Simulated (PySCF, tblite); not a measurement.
**C4H12O3Si: infrared bands and NMR shifts**

Wanted: the infrared bands and NMR shifts of C4H12O3Si (`CO[Si](C)(OC)OC`), by calculation.

Computed with tblite 0.8.0 and PySCF 2.14.0, with density-fitted response routines of our own, on a single molecule in the gas phase. Atoms count from 0, in the outputs and in this text.

## (1) The molecule as given

20 atoms, charge 0, multiplicity 1; geometry from: GFN2-xTB.

Bonds of the start (Å): C0–O1 1.40, O1–Si2 1.62, Si2–C3 1.91, Si2–O4 1.62, O4–C5 1.40, Si2–O6 1.62, O6–C7 1.40, C0–H8 1.09, C0–H9 1.09, C0–H10 1.09, C3–H11 1.09, C3–H12 1.09, C3–H13 1.09, C5–H14 1.09, C5–H15 1.09, C5–H16 1.09, C7–H17 1.09, C7–H18 1.09, C7–H19 1.09.

## (2) Vibrational analysis with GFN2-xTB

The job: settings as JSON, then the geometry in Å.

```
{"job": {"kind": "ir", "xc": "GFN2-xTB", "basis": "xTB"}, "charge": 0, "multiplicity": 1}
C     -2.306054     1.392229    -0.390739
O     -1.392612     0.399410    -0.766318
Si     0.017164     0.018450    -0.053837
C     -0.244771    -0.690898     1.700504
O      0.758367    -1.047024    -1.031444
C      0.266197    -2.283380    -1.469745
O      0.915860     1.371036    -0.045824
C      2.261018     1.524414     0.311181
H     -1.808612     2.358630    -0.298973
H     -3.072170     1.447635    -1.165033
H     -2.773350     1.140837     0.564227
H      0.665905    -1.134053     2.094528
H     -1.007851    -1.464959     1.705791
H     -0.559740     0.077604     2.401243
H     -0.743091    -2.177079    -1.869252
H      0.932664    -2.646463    -2.252429
H      0.248071    -3.001789    -0.646410
H      2.889017     0.819783    -0.235390
H      2.553690     2.545016     0.061906
H      2.395150     1.361280     1.382977
```

**Question.** This job is followed by: GIAO PBE0/pcSseg-1 NMR shielding, non-relativistic, gas phase. What will the session give for the following? strongest single infrared mode (GFN2-xTB); zero-point energy (GFN2-xTB); 13C shifts against TMS (PBE0/pcSseg-1, means over atoms taken as alike); 1H shifts against TMS (PBE0/pcSseg-1, means over atoms taken as alike); 17O shifts against H2O (PBE0/pcSseg-1, means over atoms taken as alike); 29Si shifts against TMS (PBE0/pcSseg-1).

The runs gave:

| quantity | value |
| --- | --- |
| strongest single infrared mode (GFN2-xTB) | 1137 cm⁻¹, 225 km/mol |
| zero-point energy (GFN2-xTB) | 101.1 kcal/mol |
| 13C shifts against TMS (PBE0/pcSseg-1, means over atoms taken as alike) | 52.2, -8.4 ppm |
| 1H shifts against TMS (PBE0/pcSseg-1, means over atoms taken as alike) | 3.77, -0.06 ppm |
| 17O shifts against H2O (PBE0/pcSseg-1, means over atoms taken as alike) | 30.2 ppm |
| 29Si shifts against TMS (PBE0/pcSseg-1) | -50.2 ppm |
| measured, and computed on the same scale | Si2 δ -40.1, -50.2 ppm |

No mode is imaginary among the 54: a minimum at this level. GFN2-xTB is a fitted tight-binding method: band positions and strengths are rough. Its intensities can rank the bands wrongly. C0, C5, C7 (mean) (methyl carbon bonded to O) lies farthest downfield among carbon, at 52.2 ppm; deshielded by the electronegative neighbour. The most deshielded hydrogen is H8, H9, H10, H14, H15 and 4 more (mean) (hydrogen on a methyl carbon bonded to O), at 3.77 ppm: its carbon carries O, hence the downfield position. At PBE0/pcSseg-1: The largest span, 127 ppm, is at O1, O4, O6, where the paramagnetic term is -96 ppm. The one measured 29Si shift is missed by -10.1 ppm (computed less measured, unscaled). Vibration, temperature and solvent are missing from the calculation, and it holds one conformer, so part of the miss against the measured shifts is not the functional's.

**Sources of the measured values.**

T. M. Alam, M. Henry, Phys. Chem. Chem. Phys. (a906445a), supplement reports: 29Si shift of Si2 in neat against TMS (internal) (neat liquid) -40.11 ppm.

Timing: one of the runs behind this, the PBE0/pcSseg-1 NMR shielding run (20 atoms in its input), took 34 s (wall time) on one thread (processor not recorded).
